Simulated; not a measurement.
# Pt: a two-dimensional strain map, part 2 of 2

The task, for Pt: strain the cell in the xy plane and along z independently.

DFT LDA, scalar-relativistic, plane waves, PAW. Earlier steps stand in the parts before.

### 8 p = 0.000, q = 0.050

This is Pt in the hcp structure; at room conditions it is fcc.

input.yaml

```yaml
crystal:
  lattice:
    - [2.7606656158, 0.0, 0.0]
    - [-1.3803328079, 2.3908065546, 0.0]
    - [0.0, 0.0, 5.0317407]
  atoms:
    - { symbol: Pt, position: [0.6666666667, 0.3333333333, 0.75] }
    - { symbol: Pt, position: [0.3333333333, 0.6666666667, 0.25] }
basis:
  ecutwfc: 420
kpoints:
  mp_grid: { grid: [21, 21, 10] }
hamiltonian:
  xc: lda
scf:
  occupations: { method: gaussian, width: 0.15 }
output:
  forces: true
  stress: true
  eigenvalues: true
```

What it wrote:

```text
[... 27 lines left out ...]
SCF 1 converged in 6 iterations: F = -24489.555679 eV  dr2 = 5.21e-9
SCF converged after 6 iterations
Free energy (F): -24489.555679 eV
Harris-Foulkes:  -24489.555679 eV  (|F-HF|=4.26e-10)
Internal energy: -24489.515983 eV  (E = F + TS)
E sigma→0 (E₀):  -24489.535831 eV
Entropy (-TS):   -0.039696 eV (-19.848 meV/atom)
Fermi energy:    20.141712 eV
--- Per-component energies (eV) ---
  E_band       = -358.352135
  E_kinetic    = 1271.017227
  E_local      = -3209.014492  (includes V_loc(G=0)·N_el)
  E_nonlocal   = 414.005247
  E_hartree    = 1178.412744
  E_xc         = -518.250819
  E_vxc        = -602.184315  (∫ρ·V_xc dr)
  E_paw        = -18354.835592  (= ΣΔE_a)
  E_vpaw       = -589.001040  (= ΣTr[D̂ρ^β])
  E_aug_tail   = 0.000337  (compensation charges beyond the density's cutoff)
  E_ewald      = -5271.778374
  E_core_change = 0.927739  (= ΣΔE_core)
  E_smearing   = -0.039696  (= −TS)
  E_closure    = -0.000000  (closes the sum)
  Σ components = -24489.555679   (vs F -24489.555679, Δ=0.00e0)
--- Forces (eV/Å), atoms counted from 1 ---
  atom   1  Pt    -0.00000000    -0.00000000     0.00000000
  atom   2  Pt    -0.00000000     0.00000000     0.00000000
  max |Σ_I F_I| component: 2.78e-17 eV/Å
--- Stress (GPa, compression-positive) ---
      -21.779183       0.000000       0.000000
       -0.000000     -21.779183       0.000000
        0.000000       0.000000     -25.887536
  P = ⅓ Tr σ = -23.1486 GPa (-231.486 kbar)
--- Band table (eV; the first three rows and the last of 288) ---
  k-point 0: bands = ["-78.1279", "-78.1170", "-32.1817", "-32.1234", "-32.1234", "-32.0996", "-32.0996", "-31.9550", "10.9000", "13.3010", "16.1928", "16.9388", "16.9388", "17.2073", "17.2073", "18.8016", "18.8016", "19.3286", "20.0042", "20.0042", "23.8796", "34.9408"]
  k-point 1: bands = ["-78.1276", "-78.1172", "-32.1763", "-32.1228", "-32.1228", "-32.1002", "-32.1002", "-31.9607", "10.9732", "13.2806", "16.1832", "16.9347", "16.9347", "17.1921", "17.1921", "18.8432", "18.8432", "18.9416", "19.9860", "19.9860", "24.4189", "34.6285"]
  k-point 2: bands = ["-78.1269", "-78.1180", "-32.1604", "-32.1211", "-32.1211", "-32.1019", "-32.1019", "-31.9770", "11.1871", "13.2078", "16.1622", "16.9273", "16.9273", "17.1506", "17.1506", "18.1401", "18.9594", "18.9594", "19.9299", "19.9299", "25.6827", "34.0716"]
  k-point 287: bands = ["-78.0959", "-78.0959", "-32.3848", "-32.3848", "-32.3759", "-32.3759", "-32.0062", "-32.0062", "15.6029", "15.6029", "16.0514", "16.0514", "16.7145", "16.7145", "17.8221", "17.8221", "19.9720", "19.9720", "26.3865", "26.3865", "26.7913", "26.7913"]
```

It took 4.7 s on 1 thread of an x86-64 CPU, shared host; peak memory 0.48 GiB.

### 9 At p = 0.050, q = -0.050

Edit input.yaml of step 8 so:

```diff
@@ -2,5 +2,5 @@
   lattice:
-    - [2.7606656158, 0.0, 0.0]
-    - [-1.3803328079, 2.3908065546, 0.0]
-    - [0.0, 0.0, 5.0317407]
+    - [2.8986988966, 0.0, 0.0]
+    - [-1.4493494483, 2.5103468823, 0.0]
+    - [0.0, 0.0, 4.5525273]
   atoms:
```

What it wrote:

```text
Warning: RAYON_NUM_THREADS=1 ignored (pool sized by the plan → 1); use --threads N
Engine: dft, x86_64-unknown-linux-gnu
Pseudopotentials: kind: paw
Pseudopotential: Pt, paw, valence charge 18, recommended cutoff 420 eV (normal), Pt.paw
Functional definition: SPW92
  exchange = slater_x
  correlation = pw_c
Crystal: 2 atoms, lattice volume = 33.128 Å³
Basis set: ecut = 420 eV, 627 PW (Γ)
Bands: 22, of which v1, the nominal top of the filled ones, is band 18 counted from 1 (17 counted from 0)
Symmetry: 24 space group operations
Space group: P63/mmc (ITA 194), of the structure as read, at distance tolerance 3.2e-5 Å
k-points: 288 of 4410
Non-local potential: Pt, projectors of the file, l = 0: 3, l = 1: 2, l = 2: 2, l = 3: 1
PAW form: soft (Blöchl's): semilocal exchange-correlation on the pseudo side does not see the compensation charge
PAW frozen core: Pt, regenerated for the run's functional, and the local potential with it (the file was generated under x = pbe(κ = 0.804, μ = 0.2195149727645171), c = pbe(β = 0.06672455060314922))
PAW one-centre angular grid: Pt, 590 points (default); XC on 64 Gauss nodes
Initial density: superposition of atomic densities (neutral atoms: chi_scale 0, normalization atom), corrected by the library's trained network
Initial wavefunctions: pseudopotential atomic-orbital guess
Functional: x = slater, c = lda
SCF iter   1: F=—  HF=-24489.502427 eV  |F-HF|=—  |Δ(HF+E_count)|=         —  Δρ=8.67e-3  dr2=1.32e-2  ethr=1.77e-3  ⟨swp⟩=4.8  Hψ=23715  notcnv=0
preconditioner: auto → Kerker (q_TF=auto, 2.766 Å⁻¹)  [metal: Δε(μ)=0.003 eV  Ē_g=8.536 eV  σ=0.150 eV  W_gap=0.01  n_scr=10 (ndim 8)  ℏωp=28.9 eV  f_vac=0.000  D(μ)=5.22/eV (n_scr^D=96)]
SCF iter   2: F=—  HF=-24489.501347 eV  |F-HF|=—  |Δ(HF+E_count)|=   1.08e-3  Δρ=4.58e-3  dr2=3.30e-3  ethr=3.68e-5  ⟨swp⟩=2.2  Hψ=10586  notcnv=0
SCF iter   3: F=—  HF=-24489.500674 eV  |F-HF|=—  |Δ(HF+E_count)|=   6.73e-4  Δρ=4.37e-4  dr2=2.31e-5  ethr=9.18e-6  ⟨swp⟩=2.0  Hψ=8789  notcnv=0
SCF iter   4: F=—  HF=-24489.500683 eV  |F-HF|=—  |Δ(HF+E_count)|=   8.73e-6  Δρ=7.26e-5  dr2=9.07e-7  ethr=6.42e-8  ⟨swp⟩=2.3  Hψ=10458  notcnv=0
iter 5 did not close the SCF: its close was put off for the readings that it lacked (scf_convergence_deferred on its scf_iter line)
SCF iter   5: F=-24489.500683 eV  HF=-24489.500683 eV  |F-HF|=1.65e-8  |Δ(HF+E_count)|=   2.13e-7  Δρ=1.43e-5  dr2=4.63e-8  ethr=2.52e-9  ⟨swp⟩=1.1  Hψ=6797  notcnv=0
SCF iter   6: F=-24489.500683 eV  HF=-24489.500683 eV  |F-HF|=1.13e-9  |Δ(HF+E_count)|=   7.64e-9  Δρ=3.95e-6  dr2=4.15e-9  ethr=1.29e-10  ⟨swp⟩=2.0  Hψ=21198  notcnv=0
SCF 1 converged in 6 iterations: F = -24489.500683 eV  dr2 = 4.15e-9
SCF converged after 6 iterations
Free energy (F): -24489.500683 eV
Harris-Foulkes:  -24489.500683 eV  (|F-HF|=1.13e-9)
Internal energy: -24489.441776 eV  (E = F + TS)
E sigma→0 (E₀):  -24489.471230 eV
Entropy (-TS):   -0.058907 eV (-29.454 meV/atom)
Fermi energy:    20.274212 eV
--- Per-component energies (eV) ---
  E_band       = -354.609865
  E_kinetic    = 1270.656486
  E_local      = -3186.293955  (includes V_loc(G=0)·N_el)
  E_nonlocal   = 414.242083
  E_hartree    = 1168.779143
  E_xc         = -518.034653
  E_vxc        = -601.905132  (∫ρ·V_xc dr)
  E_paw        = -18354.820527  (= ΣΔE_a)
  E_vpaw       = -588.866962  (= ΣTr[D̂ρ^β])
  E_aug_tail   = 0.000379  (compensation charges beyond the density's cutoff)
  E_ewald      = -5284.898472
  E_core_change = 0.927739  (= ΣΔE_core)
  E_smearing   = -0.058907  (= −TS)
  E_closure    = 0.000000  (closes the sum)
  Σ components = -24489.500683   (vs F -24489.500683, Δ=0.00e0)
--- Forces (eV/Å), atoms counted from 1 ---
  atom   1  Pt     0.00000000    -0.00000000     0.00000000
  atom   2  Pt     0.00000000     0.00000000     0.00000000
  max |Σ_I F_I| component: 9.25e-17 eV/Å
--- Stress (GPa, compression-positive) ---
      -26.078711       0.000000      -0.000000
        0.000000     -26.078711      -0.000000
       -0.000000      -0.000000     -19.449635
  P = ⅓ Tr σ = -23.8690 GPa (-238.690 kbar)
--- Band table (eV; the first three rows and the last of 288) ---
  k-point 0: bands = ["-78.0214", "-77.9965", "-32.3370", "-32.0106", "-32.0106", "-31.9665", "-31.9486", "-31.9486", "10.9654", "13.9138", "17.1249", "17.1249", "17.2602", "17.6205", "17.6205", "17.9354", "17.9354", "19.9995", "19.9995", "20.4317", "25.8019", "34.9159"]
  k-point 1: bands = ["-78.0208", "-77.9971", "-32.3282", "-32.0091", "-32.0091", "-31.9758", "-31.9501", "-31.9501", "11.0648", "13.9175", "17.0605", "17.0605", "17.2179", "17.5693", "17.5693", "18.0674", "18.0674", "19.9235", "19.9992", "19.9992", "26.4823", "34.7429"]
  k-point 2: bands = ["-78.0191", "-77.9989", "-32.3024", "-32.0047", "-32.0047", "-32.0026", "-31.9545", "-31.9545", "11.3567", "13.9081", "16.9527", "16.9527", "17.1025", "17.4350", "17.4350", "18.3712", "18.3712", "18.8813", "19.9787", "19.9787", "28.0545", "34.4495"]
  k-point 287: bands = ["-77.9964", "-77.9964", "-32.2378", "-32.2378", "-32.1328", "-32.1328", "-32.0182", "-32.0182", "15.2730", "15.2730", "16.0553", "16.0553", "16.9775", "16.9775", "18.2228", "18.2228", "19.9674", "19.9674", "26.1115", "26.1115", "26.2875", "26.2875"]
```

Wall time 4.9 s (1 thread of an x86-64 CPU, shared host); peak memory 0.49 GiB.

### 10 p = 0.050, q = 0.000

Edit input.yaml of step 9 so:

```diff
@@ -4,3 +4,3 @@
     - [-1.4493494483, 2.5103468823, 0.0]
-    - [0.0, 0.0, 4.5525273]
+    - [0.0, 0.0, 4.792134]
   atoms:
```

What it wrote:

```text
[... 28 lines left out ...]
SCF 1 converged in 6 iterations: F = -24489.239776 eV  dr2 = 7.10e-9
SCF converged after 6 iterations
Free energy (F): -24489.239776 eV
Harris-Foulkes:  -24489.239776 eV  (|F-HF|=1.75e-9)
Internal energy: -24489.179689 eV  (E = F + TS)
E sigma→0 (E₀):  -24489.209733 eV
Entropy (-TS):   -0.060088 eV (-30.044 meV/atom)
Fermi energy:    18.845221 eV
--- Per-component energies (eV) ---
  E_band       = -397.917282
  E_kinetic    = 1267.567036
  E_local      = -3317.731174  (includes V_loc(G=0)·N_el)
  E_nonlocal   = 414.425645
  E_hartree    = 1213.149676
  E_xc         = -516.516963
  E_vxc        = -599.926667  (∫ρ·V_xc dr)
  E_paw        = -18354.628448  (= ΣΔE_a)
  E_vpaw       = -588.549727  (= ΣTr[D̂ρ^β])
  E_aug_tail   = 0.000347  (compensation charges beyond the density's cutoff)
  E_ewald      = -5196.373546
  E_core_change = 0.927739  (= ΣΔE_core)
  E_smearing   = -0.060088  (= −TS)
  E_closure    = -0.000000  (closes the sum)
  Σ components = -24489.239776   (vs F -24489.239776, Δ=0.00e0)
--- Forces (eV/Å), atoms counted from 1 ---
  atom   1  Pt     0.00000000    -0.00000000     0.00000000
  atom   2  Pt     0.00000000     0.00000000     0.00000000
  max |Σ_I F_I| component: 1.85e-17 eV/Å
--- Stress (GPa, compression-positive) ---
      -33.142109       0.000000       0.000000
        0.000000     -33.142109       0.000000
        0.000000       0.000000     -27.926531
  P = ⅓ Tr σ = -31.4036 GPa (-314.036 kbar)
--- Band table (eV; the first three rows and the last of 288) ---
  k-point 0: bands = ["-79.2771", "-79.2624", "-33.4615", "-33.2834", "-33.2834", "-33.2456", "-33.2456", "-33.2000", "10.0745", "12.8192", "15.7593", "15.9503", "15.9503", "16.3246", "16.3246", "17.0264", "17.0264", "18.6325", "18.6325", "18.8214", "23.4157", "33.7927"]
  k-point 1: bands = ["-79.2768", "-79.2627", "-33.4552", "-33.2825", "-33.2825", "-33.2465", "-33.2465", "-33.2065", "10.1606", "12.8104", "15.7317", "15.9239", "15.9239", "16.2934", "16.2934", "17.1043", "17.1043", "18.3541", "18.6213", "18.6213", "24.0486", "33.5958"]
  k-point 2: bands = ["-79.2757", "-79.2638", "-33.4369", "-33.2798", "-33.2798", "-33.2492", "-33.2492", "-33.2253", "10.4132", "12.7662", "15.6584", "15.8724", "15.8724", "16.2096", "16.2096", "17.3049", "17.3049", "17.4172", "18.5791", "18.5791", "25.4933", "33.2639"]
  k-point 287: bands = ["-79.2572", "-79.2572", "-33.4522", "-33.4522", "-33.4169", "-33.4169", "-33.2666", "-33.2666", "14.3680", "14.3680", "15.0248", "15.0248", "15.7886", "15.7886", "16.9102", "16.9102", "18.6583", "18.6583", "24.5585", "24.5585", "24.7581", "24.7581"]
```

It took 5 s on 1 thread of an x86-64 CPU, shared host; peak memory 0.49 GiB.

### 11 Point p = 0.050, q = 0.050

Edit input.yaml of step 10 so:

```diff
@@ -4,3 +4,3 @@
     - [-1.4493494483, 2.5103468823, 0.0]
-    - [0.0, 0.0, 4.792134]
+    - [0.0, 0.0, 5.0317407]
   atoms:
```

What it wrote:

```text
Warning: RAYON_NUM_THREADS=1 ignored (pool sized by the plan → 1); use --threads N
Engine: dft, x86_64-unknown-linux-gnu
Pseudopotentials: kind: paw
Pseudopotential: Pt, paw, valence charge 18, recommended cutoff 420 eV (normal), Pt.paw
Functional definition: SPW92
  exchange = slater_x
  correlation = pw_c
Crystal: 2 atoms, lattice volume = 36.615 Å³
Basis set: ecut = 420 eV, 713 PW (Γ)
Bands: 22, of which v1, the nominal top of the filled ones, is band 18 counted from 1 (17 counted from 0)
Symmetry: 24 space group operations
Space group: P63/mmc (ITA 194), of the structure as read, at distance tolerance 3.3e-5 Å
k-points: 288 of 4410
Non-local potential: Pt, projectors of the file, l = 0: 3, l = 1: 2, l = 2: 2, l = 3: 1
PAW form: soft (Blöchl's): semilocal exchange-correlation on the pseudo side does not see the compensation charge
PAW frozen core: Pt, regenerated for the run's functional, and the local potential with it (the file was generated under x = pbe(κ = 0.804, μ = 0.2195149727645171), c = pbe(β = 0.06672455060314922))
PAW one-centre angular grid: Pt, 590 points (default); XC on 64 Gauss nodes
Initial density: superposition of atomic densities (neutral atoms: chi_scale 0, normalization atom), corrected by the library's trained network
Initial wavefunctions: pseudopotential atomic-orbital guess
Functional: x = slater, c = lda
SCF iter   1: F=—  HF=-24488.908314 eV  |F-HF|=—  |Δ(HF+E_count)|=         —  Δρ=9.32e-3  dr2=1.83e-2  ethr=1.77e-3  ⟨swp⟩=4.7  Hψ=23501  notcnv=0
preconditioner: auto → Kerker (q_TF=auto, 2.721 Å⁻¹)  [metal: Δε(μ)=0.000 eV  Ē_g=7.736 eV  σ=0.150 eV  W_gap=0.00  n_scr=10 (ndim 8)  ℏωp=27.4 eV  f_vac=0.000  D(μ)=4.83/eV (n_scr^D=66)]
SCF iter   2: F=—  HF=-24488.905779 eV  |F-HF|=—  |Δ(HF+E_count)|=   2.54e-3  Δρ=4.51e-3  dr2=4.08e-3  ethr=5.08e-5  ⟨swp⟩=2.4  Hψ=10944  notcnv=0
SCF iter   3: F=—  HF=-24488.904786 eV  |F-HF|=—  |Δ(HF+E_count)|=   9.93e-4  Δρ=5.58e-4  dr2=5.28e-5  ethr=1.13e-5  ⟨swp⟩=2.0  Hψ=8707  notcnv=0
SCF iter   4: F=—  HF=-24488.904789 eV  |F-HF|=—  |Δ(HF+E_count)|=   3.37e-6  Δρ=9.24e-5  dr2=2.66e-6  ethr=1.47e-7  ⟨swp⟩=2.4  Hψ=11391  notcnv=0
SCF iter   5: F=—  HF=-24488.904789 eV  |F-HF|=—  |Δ(HF+E_count)|=   2.15e-7  Δρ=2.31e-5  dr2=1.44e-7  ethr=7.39e-9  ⟨swp⟩=1.5  Hψ=7543  notcnv=0
SCF iter   6: F=-24488.904789 eV  HF=-24488.904789 eV  |F-HF|=1.52e-9  |Δ(HF+E_count)|=   2.42e-8  Δρ=6.30e-6  dr2=1.01e-8  ethr=2.78e-10  ⟨swp⟩=4.0  Hψ=20692  notcnv=0
SCF 1 converged in 6 iterations: F = -24488.904789 eV  dr2 = 1.01e-8
SCF converged after 6 iterations
Free energy (F): -24488.904789 eV
Harris-Foulkes:  -24488.904789 eV  (|F-HF|=1.52e-9)
Internal energy: -24488.848990 eV  (E = F + TS)
E sigma→0 (E₀):  -24488.876889 eV
Entropy (-TS):   -0.055800 eV (-27.900 meV/atom)
Fermi energy:    17.561420 eV
--- Per-component energies (eV) ---
  E_band       = -437.370727
  E_kinetic    = 1265.385002
  E_local      = -3449.517410  (includes V_loc(G=0)·N_el)
  E_nonlocal   = 414.680516
  E_hartree    = 1259.416344
  E_xc         = -515.286269
  E_vxc        = -598.321052  (∫ρ·V_xc dr)
  E_paw        = -18354.559277  (= ΣΔE_a)
  E_vpaw       = -588.428376  (= ΣTr[D̂ρ^β])
  E_aug_tail   = 0.000346  (compensation charges beyond the density's cutoff)
  E_ewald      = -5109.895980
  E_core_change = 0.927739  (= ΣΔE_core)
  E_smearing   = -0.055800  (= −TS)
  E_closure    = -0.000000  (closes the sum)
  Σ components = -24488.904789   (vs F -24488.904789, Δ=0.00e0)
--- Forces (eV/Å), atoms counted from 1 ---
  atom   1  Pt     0.00000000    -0.00000000     0.00000000
  atom   2  Pt     0.00000000     0.00000000     0.00000000
  max |Σ_I F_I| component: 1.85e-17 eV/Å
--- Stress (GPa, compression-positive) ---
      -36.878964       0.000000       0.000000
        0.000000     -36.878964       0.000000
        0.000000       0.000000     -33.085175
  P = ⅓ Tr σ = -35.6144 GPa (-356.144 kbar)
--- Band table (eV; the first three rows and the last of 288) ---
  k-point 0: bands = ["-80.4153", "-80.4066", "-34.4952", "-34.4406", "-34.4406", "-34.4176", "-34.4176", "-34.3126", "9.2665", "11.7740", "14.4460", "14.8638", "14.8638", "15.1444", "15.1444", "16.1616", "16.1616", "17.3986", "17.3986", "17.4372", "21.3081", "32.7858"]
  k-point 1: bands = ["-80.4150", "-80.4068", "-34.4908", "-34.4400", "-34.4400", "-34.4182", "-34.4182", "-34.3172", "9.3410", "11.7563", "14.4301", "14.8535", "14.8535", "15.1252", "15.1252", "16.2107", "16.2107", "17.0003", "17.3838", "17.3838", "21.9026", "32.4083"]
  k-point 2: bands = ["-80.4144", "-80.4074", "-34.4779", "-34.4384", "-34.4384", "-34.4198", "-34.4198", "-34.3303", "9.5594", "11.6886", "14.3900", "14.8326", "14.8326", "15.0732", "15.0732", "16.1480", "16.3443", "16.3443", "17.3358", "17.3358", "23.2366", "31.8869"]
  k-point 287: bands = ["-80.3983", "-80.3983", "-34.5918", "-34.5918", "-34.5810", "-34.5810", "-34.3642", "-34.3642", "13.5585", "13.5585", "14.0792", "14.0792", "14.7024", "14.7024", "15.7028", "15.7028", "17.4202", "17.4202", "23.0556", "23.0556", "23.5603", "23.5603"]
```

Wall time 5.2 s (1 thread of an x86-64 CPU, shared host); peak memory 0.48 GiB.

### 12 Point p = -0.050, q = -0.025

Edit input.yaml of step 11 so:

```diff
@@ -2,5 +2,5 @@
   lattice:
-    - [2.8986988966, 0.0, 0.0]
-    - [-1.4493494483, 2.5103468823, 0.0]
-    - [0.0, 0.0, 5.0317407]
+    - [2.622632335, 0.0, 0.0]
+    - [-1.3113161675, 2.2712662269, 0.0]
+    - [0.0, 0.0, 4.67233065]
   atoms:
```

What it wrote:

```text
[... 28 lines left out ...]
SCF 1 converged in 6 iterations: F = -24489.702409 eV  dr2 = 2.87e-9
SCF converged after 6 iterations
Free energy (F): -24489.702409 eV
Harris-Foulkes:  -24489.702409 eV  (|F-HF|=5.49e-10)
Internal energy: -24489.670054 eV  (E = F + TS)
E sigma→0 (E₀):  -24489.686232 eV
Entropy (-TS):   -0.032355 eV (-16.177 meV/atom)
Fermi energy:    25.588170 eV
--- Per-component energies (eV) ---
  E_band       = -192.212319
  E_kinetic    = 1285.075197
  E_local      = -2736.992796  (includes V_loc(G=0)·N_el)
  E_nonlocal   = 414.123820
  E_hartree    = 1023.211039
  E_xc         = -524.175739
  E_vxc        = -609.902913  (∫ρ·V_xc dr)
  E_paw        = -18356.121797  (= ΣΔE_a)
  E_vpaw       = -590.936471  (= ΣTr[D̂ρ^β])
  E_aug_tail   = 0.000351  (compensation charges beyond the density's cutoff)
  E_ewald      = -5595.717868
  E_core_change = 0.927739  (= ΣΔE_core)
  E_smearing   = -0.032355  (= −TS)
  E_closure    = 0.000000  (closes the sum)
  Σ components = -24489.702409   (vs F -24489.702409, Δ=0.00e0)
--- Forces (eV/Å), atoms counted from 1 ---
  atom   1  Pt     0.00000000     0.00000000     0.00000000
  atom   2  Pt     0.00000000    -0.00000000     0.00000000
  max |Σ_I F_I| component: 9.25e-18 eV/Å
--- Stress (GPa, compression-positive) ---
       30.028852      -0.000000       0.000000
       -0.000000      30.028852       0.000000
        0.000000       0.000000      15.133033
  P = ⅓ Tr σ = 25.0636 GPa (250.636 kbar)
--- Band table (eV; the first three rows and the last of 288) ---
  k-point 0: bands = ["-73.3052", "-73.2738", "-27.5592", "-27.2121", "-27.2121", "-27.1588", "-27.1588", "-27.0665", "14.4084", "17.0538", "20.5127", "21.3628", "21.3628", "21.7708", "21.7708", "23.5886", "23.5886", "24.0734", "25.3698", "25.3698", "30.7405", "40.5771"]
  k-point 1: bands = ["-73.3044", "-73.2745", "-27.5474", "-27.2108", "-27.2108", "-27.1601", "-27.1601", "-27.0789", "14.5007", "17.0441", "20.4927", "21.3534", "21.3534", "21.7455", "21.7455", "23.6548", "23.6548", "23.6744", "25.3479", "25.3479", "31.2928", "40.0873"]
  k-point 2: bands = ["-73.3022", "-73.2768", "-27.5132", "-27.2070", "-27.2070", "-27.1639", "-27.1639", "-27.1147", "14.7690", "17.0009", "20.4440", "21.3349", "21.3349", "21.6767", "21.6767", "22.7840", "23.8378", "23.8378", "25.2771", "25.2771", "32.6471", "39.6439"]
  k-point 287: bands = ["-73.2335", "-73.2335", "-27.6839", "-27.6839", "-27.6493", "-27.6493", "-27.1796", "-27.1796", "19.4510", "19.4510", "20.0936", "20.0936", "21.0963", "21.0963", "22.5299", "22.5299", "25.3793", "25.3793", "32.9095", "32.9095", "33.0109", "33.0109"]
```

It took 4.6 s on 1 thread of an x86-64 CPU, shared host; peak memory 0.46 GiB.

### 13 The scan collected

Energy above the undisturbed cell in meV/atom; points alike by symmetry are filled in, and a dash was not computed:

```
 p \ q  -0.050  -0.025  0.000  0.025  0.050
-0.050    81.7    31.2   12.0      –   41.8
-0.025       –       –      –      –      –
 0.000   -36.9       –    0.0      –  104.5
 0.025       –       –      –      –      –
 0.050   132.0       –  262.5      –  430.0
```

Pressure in GPa:

```
 p \ q  -0.050  -0.025  0.000  0.025  0.050
-0.050    35.4    25.1   16.7      –    4.8
-0.025       –       –      –      –      –
 0.000    -3.5       –  -15.8      –  -23.1
 0.025       –       –      –      –      –
 0.050   -23.9       –  -31.4      –  -35.6
```

### 14 What came out

What follows sums up all 2 parts.

| quantity | value |
| --- | --- |
| highest point | 430.0 meV/atom at (p, q) = (0.050, 0.050) |
| lowest point away from the origin | -36.9 meV/atom at (0.000, -0.050) |

What this shows: Of the points run, the lowest is (0.000, -0.050), 36.9 meV/atom below the undisturbed cell, which was taken as given and not relaxed at this level. At |p| = |q| = 0.050, points where p and q have the same sign cost 255.8 meV/atom on average, those of opposite sign 86.9: stretching in the plane is cheaper with a contraction along z. The runs treat Pt without spin-orbit coupling.
